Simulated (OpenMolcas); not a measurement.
**CuF (fluorocopper) at HF/6-31G(d) (Cartesian functions)**

We compute an optimisation with harmonic vibrations of CuF (fluorocopper). 

Program for the calculation: OpenMolcas 26.06.

2 further runs of the same task are left out: 1 that didn't finish, 1 set aside as unsound or not needed. Runs told in other sessions of the task aren't counted.

**Measured values to compare with.**

Huber and Herzberg, Constants of Diatomic Molecules quotes, for the gas: harmonic wavenumber 622.65 cm⁻¹.

The results are compared with them further down.

## Step 1: The system as given

The species is CuF (2 atoms), meant as a singlet with charge 0. As SMILES, `[F][Cu]`. The coordinates come from a PBE0-D4/def2-TZVP relaxation. The run starts from this shape.

Bond lengths: F1–Cu2 1.765 Å.

## Step 2: An optimisation with harmonic vibrations at HF/6-31G(d) (Cartesian functions)

geom.xyz reads:

```xyz
2

F      0.751010    -0.268940     0.377080
Cu    -0.751010     0.268940    -0.377080
```

mol.inp reads:

```
>>> EXPORT MOLCAS_PRINT=2

&gateway
 baslib
 $CurrDir
 coord
 geom.xyz
 basis
 6-31Gs
 group
 NoSym
>>> EXPORT MOLCAS_MAXITER=50
>>> Do While

&seward

&scf
 prorbitals
 0

&slapaf
>>> EndDo
>>> COPY $Project.Opt.xyz $CurrDir/final.xyz
>>> COPY $Project.slapaf.h5 $CurrDir/final.slapaf.h5

&mckinley

&mclr
 thermochemistry
 1
 1.0
 298.15
 End of PT
```

The basis set 6-31G* is read from a file made from the Basis Set Exchange's data (not shown).

The run is started by

```sh
$ export MOLCAS_MEM=1860
$ pymolcas mol.inp > mol.log
```

What it wrote:

```text
--- Start Module: gateway ---
[...]
--- Stop Module: gateway /rc=_RC_ALL_IS_WELL_ ---
[...]
      Basis functions           51
[...]
       Convergence after  15 Iterations
[...]
::    Total SCF energy                              -1738.0464402354
[...]
 *              Molecular gradients               *
 **************************************************
  Irreducible representation: a
 ------------------------------------------------------------------------------------------
                              X                       Y                       Z
 ------------------------------------------------------------------------------------------
  F1                1.33139280677241E-02   -4.76786508244231E-03    6.68497776496579E-03
  CU2              -1.33139280677170E-02    4.76786508243698E-03   -6.68497776496935E-03
 ------------------------------------------------------------------------------------------
[...]
 Geometry is converged in   3 iterations to a Minimum Structure
*****************************************************************************************************************
*****************************************************************************************************************
++ Geometry section
********************************************************************************
  Geometrical information of the final structure
********************************************************************************
  NOTE: on convergence the final predicted structure will be printed here.
  This is not identical to the structure printed in the head of the output.
 *********************************************************
[...]
       Convergence after   2 Iterations
[...]
::    Total SCF energy                              -1738.0470190352
[...]
      Total spin, S                                     0.0000000000
[...]
      Total electronic charge=   38.000000
      Total            charge=   -0.000000
[...]
      Dipole Moment (debye):
      Origin of the operator (angstrom)=   -0.3941    0.1411   -0.1979
                   X= -5.1267E+00               Y=  1.8359E+00               Z= -2.5741E+00           Total=  6.0232E+00
      Quadrupole Moment (debye*angstrom):
[...]
--- Start Module: mclr ---
[...]
     Frequency:       i12.16    i12.15     i0.00      0.00      0.00    664.11
[...]
        Frequency:          i12.16 cm-1
      ---------------------------------
[...]
--- Stop Module: mclr /rc=_RC_ALL_IS_WELL_ ---
--- Start Module: mclr ---
[...]
        Frequency:           i0.00 cm-1
      ---------------------------------
[...]
        Frequency:            0.00 cm-1
      ---------------------------------
[...]
        Frequency:            0.00 cm-1
      ---------------------------------
[...]
        Frequency:          664.11 cm-1
      ---------------------------------
[...]
--- Stop Module: mclr /rc=_RC_ALL_IS_WELL_ ---
[...]
```

It took 12 s on 1 thread of Arm Neoverse V2, shared host; peak memory 0.39 GiB.

## Step 3: What came out

At HF/6-31G* (Cartesian functions):

| quantity | value |
| --- | --- |
| total energy | -1738.04702 Eh |
| dipole moment | 6.02 D |
| HOMO energy | -9.74 eV |
| LUMO energy | 0.29 eV |
| HOMO–LUMO gap | 10.03 eV |
| harmonic wavenumber | 664 cm⁻¹ |
| zero-point energy | 4.0 kJ/mol |
| ideal-gas entropy at 298.15 K and 1 atm (symmetry number 1 as used) | 53.9 cal/(mol K) |

In words: At the final geometry: Bond lengths: F1–Cu2 1.727 Å. The one mode is real, so the shape is a minimum at this level. The measured harmonic wavenumber is 623 cm⁻¹ (Huber and Herzberg, Constants of Diatomic Molecules); the computed value is 41 cm⁻¹ (7 %) too high.
